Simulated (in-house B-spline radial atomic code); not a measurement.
# Sg¹⁰²⁺: excited configurations

How much energy does it take to promote electrons of Sg¹⁰²⁺ to other shells? Each configuration is solved by itself and compared with the reference.

The numbers are computed with in-house B-spline radial atomic code version 1 (Dirac-Hartree-Fock, average of configuration, Fermi nucleus, basis-set limit), except any that are marked as measured or tabulated.

## (1) The system

- element: seaborgium (Z = 106)
- charge: +102
- electrons: 4
- configuration: [He] 2s2
- Hamiltonian: Dirac-Coulomb
- nucleus: Fermi, rms radius 5.967 fm

The outer shells:

[He] 2s2
```
[He] core
2s [↑↓]
```

Input settings:

```ini
Z = 106
electrons = 4.0
configuration = [He] 2s2
hamiltonian = dirac
method = hf
spin_polarised = False
nucleus = fermi
rms_radius = 5.966643181944908
mass_number = 269
atomic_mass = 269.128495
speed_of_light = 137.035999084
```

From the earlier run of the reference: total energy -17058.912328 hartree. Levels, eight at most:

| orbital | occupation | energy (eV) | <r> (bohr) |
| --- | --- | --- | --- |
| 1s1/2 | 2 | -182222.9 | 0.01083 |
| 2s1/2 | 2 | -46761.9 | 0.04328 |

## (2) [He] 2s1 6s1

Settings: those of step 1 with these lines changed.

```diff
@@ -2,3 +2,3 @@
 electrons = 4.0
-configuration = [He] 2s2
+configuration = [He] 2s1 6s1
 hamiltonian = dirac
```

Results of the run (chosen fields of its result record, rounded):

```text
{
  "status": "converged",
  "iterations": 12,
  "energy [hartree]": {"total": -15505.388359, "kinetic": 23977.1330007, "nuclear": -39640.7712599, "coulomb": 253.238909243, "exact_exchange": -94.9890089456},
  "breit [hartree]": {"gaunt": 22.54777, "retardation": -0.3329, "frequency_dependence": 0.0464332},
  "qed [hartree]": {"self_energy": 52.40313, "uehling": -17.59089, "wichmann_kroll": 1.066297},
  "recoil [hartree]": 0.03160551,
  "total_with_corrections [hartree]": -15447.2169124,
  "orbitals [hartree, bohr; first row names the columns]": [
    ["name", "occ", "eps", "<r>"],
    ["1s1/2", 2.0, -6722.7151, 0.010826],
    ["2s1/2", 1.0, -1733.5327, 0.043758],
    ["6s1/2", 1.0, -168.17546, 0.46577]
  ],
  "sum_r [bohr^k]": {"-1": 374.4018, "1": 0.531179, "2": 0.2466455},
  "energy_minus_base [hartree]": 1553.52397,
  "energy_minus_base_with_corrections [hartree]": 1547.7751
}
```

It took 0.19 s on 1 thread, shared host.

energy_minus_base is the energy less that of the reference run.

## (3) Run with [He] 2s1 4p1

Settings: those of step 2 with these lines changed.

```diff
@@ -2,3 +2,3 @@
 electrons = 4.0
-configuration = [He] 2s1 6s1
+configuration = [He] 2s1 4p1
 hamiltonian = dirac
```

Result record:

```text
{
  "status": "converged",
  "iterations": 6,
  "energy [hartree]": {"total": -15702.0844519, "kinetic": 24203.4755542, "nuclear": -40075.7123364, "coulomb": 265.211630178, "exact_exchange": -95.0592998883},
  "breit [hartree]": {"gaunt": 22.83115, "retardation": -0.392145, "frequency_dependence": 0.01414345},
  "qed [hartree]": {"self_energy": 52.36181, "uehling": -17.55803, "wichmann_kroll": 1.064873},
  "recoil [hartree]": 0.03164671,
  "total_with_corrections [hartree]": -15643.7310007,
  "orbitals [hartree, bohr; first row names the columns]": [
    ["name", "occ", "eps", "<r>"],
    ["1s1/2", 2.0, -6718.5289, 0.010827],
    ["2s1/2", 1.0, -1733.2534, 0.043138],
    ["4p1/2", 0.33333, -387.52647, 0.18765],
    ["4p3/2", 0.66667, -348.66822, 0.21014]
  ],
  "sum_r [bohr^k]": {"-1": 378.5039, "1": 0.2674362, "2": 0.04972407},
  "energy_minus_base [hartree]": 1356.82788,
  "energy_minus_base_with_corrections [hartree]": 1351.26102
}
```

Wall time 0.2 s (1 thread, shared host).

## (4) Run with [He] 2s1 2p1

Settings: those of step 3 with these lines changed.

```diff
@@ -2,3 +2,3 @@
 electrons = 4.0
-configuration = [He] 2s1 4p1
+configuration = [He] 2s1 2p1
 hamiltonian = dirac
```

Result record:

```text
{
  "status": "converged",
  "iterations": 6,
  "energy [hartree]": {"total": -16834.8532053, "kinetic": 25712.8500187, "nuclear": -42777.1062742, "coulomb": 327.56329168, "exact_exchange": -98.1602415115},
  "breit [hartree]": {"gaunt": 25.63721, "retardation": -0.8871796, "frequency_dependence": -0.2450046},
  "qed [hartree]": {"self_energy": 52.9536, "uehling": -17.65593, "wichmann_kroll": 1.072795},
  "recoil [hartree]": 0.03135259,
  "total_with_corrections [hartree]": -16773.9463663,
  "orbitals [hartree, bohr; first row names the columns]": [
    ["name", "occ", "eps", "<r>"],
    ["1s1/2", 2.0, -6695.4557, 0.010832],
    ["2s1/2", 1.0, -1720.1298, 0.043266],
    ["2p1/2", 0.33333, -1705.9537, 0.033908],
    ["2p3/2", 0.66667, -1388.6365, 0.045278]
  ],
  "sum_r [bohr^k]": {"-1": 403.9903, "1": 0.1064183, "2": 0.004779304},
  "energy_minus_base [hartree]": 224.059123,
  "energy_minus_base_with_corrections [hartree]": 221.04565
}
```

Wall time 0.36 s (1 thread, shared host).

Radial density 4πr²n(r) and radial functions P(r) = rR(r):

| r (bohr) | 4πr²n | 2s1/2 | 2p3/2 |
| --- | --- | --- | --- |
| 0.000685 | 28.73 | 1.4783 | 0.0189 |
| 0.000912 | 39.88 | 1.7247 | 0.0317 |
| 0.00121 | 54.08 | 1.9842 | 0.0525 |
| 0.00162 | 72.25 | 2.2549 | 0.0880 |
| 0.00215 | 92.84 | 2.4971 | 0.1443 |
| 0.00287 | 115.2 | 2.6852 | 0.2367 |
| 0.00382 | 135.4 | 2.7562 | 0.3817 |
| 0.00509 | 148.8 | 2.6355 | 0.6065 |
| 0.00678 | 149.4 | 2.2311 | 0.9422 |
| 0.00903 | 133.9 | 1.4547 | 1.4216 |
| 0.0120 | 105.4 | 0.2723 | 2.0581 |
| 0.0160 | 74.08 | -1.2785 | 2.8423 |
| 0.0213 | 53.89 | -2.9341 | 3.6596 |
| 0.0284 | 48.07 | -4.2721 | 4.3056 |
| 0.0378 | 45.05 | -4.7723 | 4.4830 |
| 0.0504 | 32.50 | -4.1753 | 3.9690 |
| 0.0671 | 14.79 | -2.7725 | 2.8349 |
| 0.0893 | 3.641 | -1.3108 | 1.5227 |
| 0.119 | 0.4006 | -0.3978 | 0.5563 |
| 0.158 | 0.01648 | -0.0696 | 0.1248 |

On the record's full grid the radial density has clear maxima near r = 0.0059 bohr.

## (5) Configuration [He] 2s1 6f1

Settings: those of step 4 with these lines changed.

```diff
@@ -2,3 +2,3 @@
 electrons = 4.0
-configuration = [He] 2s1 2p1
+configuration = [He] 2s1 6f1
 hamiltonian = dirac
```

Result record:

```text
{
  "status": "converged",
  "iterations": 6,
  "energy [hartree]": {"total": -15490.1166115, "kinetic": 23920.2046718, "nuclear": -39568.1749097, "coulomb": 252.690837039, "exact_exchange": -94.8372106278},
  "breit [hartree]": {"gaunt": 22.4715, "retardation": -0.3207414, "frequency_dependence": 0.04488521},
  "qed [hartree]": {"self_energy": 52.25579, "uehling": -17.54058, "wichmann_kroll": 1.063508},
  "recoil [hartree]": 0.03157439,
  "total_with_corrections [hartree]": -15432.1106758,
  "orbitals [hartree, bohr; first row names the columns]": [
    ["name", "occ", "eps", "<r>"],
    ["1s1/2", 2.0, -6722.9436, 0.010826],
    ["2s1/2", 1.0, -1736.7229, 0.043125],
    ["6f5/2", 0.42857, -150.35255, 0.45381],
    ["6f7/2", 0.57143, -149.12825, 0.4583]
  ],
  "sum_r [bohr^k]": {"-1": 373.7156, "1": 0.5211533, "2": 0.2392125},
  "energy_minus_base [hartree]": 1568.79572,
  "energy_minus_base_with_corrections [hartree]": 1562.88134
}
```

Wall time 0.24 s (1 thread, shared host).

## (6) [He] 2s1 4d1

Settings: those of step 5 with these lines changed.

```diff
@@ -2,3 +2,3 @@
 electrons = 4.0
-configuration = [He] 2s1 6f1
+configuration = [He] 2s1 4d1
 hamiltonian = dirac
```

Result record:

```text
{
  "status": "converged",
  "iterations": 6,
  "energy [hartree]": {"total": -15682.9381952, "kinetic": 24130.5230767, "nuclear": -39982.7108, "coulomb": 264.184893537, "exact_exchange": -94.9353653849},
  "breit [hartree]": {"gaunt": 22.49891, "retardation": -0.3265698, "frequency_dependence": 0.04767569},
  "qed [hartree]": {"self_energy": 52.27119, "uehling": -17.53993, "wichmann_kroll": 1.063478},
  "recoil [hartree]": 0.03196742,
  "total_with_corrections [hartree]": -15624.8914819,
  "orbitals [hartree, bohr; first row names the columns]": [
    ["name", "occ", "eps", "<r>"],
    ["1s1/2", 2.0, -6719.035, 0.010826],
    ["2s1/2", 1.0, -1733.1441, 0.043134],
    ["4d3/2", 0.4, -347.7995, 0.19124],
    ["4d5/2", 0.6, -338.92469, 0.1975]
  ],
  "sum_r [bohr^k]": {"-1": 377.6263, "1": 0.2597818, "2": 0.0463529},
  "energy_minus_base [hartree]": 1375.97413,
  "energy_minus_base_with_corrections [hartree]": 1370.10053
}
```

It took 0.21 s on 1 thread, shared host.

## (7) All configurations in order

| net move | configuration | energy above the reference (eV) | with Breit, QED, recoil (eV) | largest <r> (bohr) |
| --- | --- | --- | --- | --- |
| 2s → 2p | [He] 2s1 2p1 | 6096.96 | 6014.96 | 0.0453 |
| 2s → 4p | [He] 2s1 4p1 | 36921.2 | 36769.7 | 0.210 |
| 2s → 4d | [He] 2s1 4d1 | 37442.2 | 37282.3 | 0.197 |
| 2s → 6s | [He] 2s1 6s1 | 42273.5 | 42117.1 | 0.466 |
| 2s → 6f | [He] 2s1 6f1 | 42689.1 | 42528.2 | 0.458 |

Quantum defects of the promoted electron, δ = n − ζ/√(−2ε) with ζ = 103 and ε its orbital energy in hartree:

| promotion | δ |
| --- | --- |
| 2s → 4p | 0.170 |
| 2s → 4d | 0.064 |
| 2s → 6s | 0.384 |
| 2s → 6f | 0.046 |

The energies run from 6096.96 eV (2s → 2p) to 42689.1 eV (2s → 6f). Of those tabulated, the defect is largest for 6s (0.38) and least for 6f (0.05); at this charge much of the defect is relativistic. Two partly filled shells share a symmetry and can mix in the average, which may lower the energy, for: 2s → 6s. These are averages over configurations, without correlation, not spectroscopic levels.
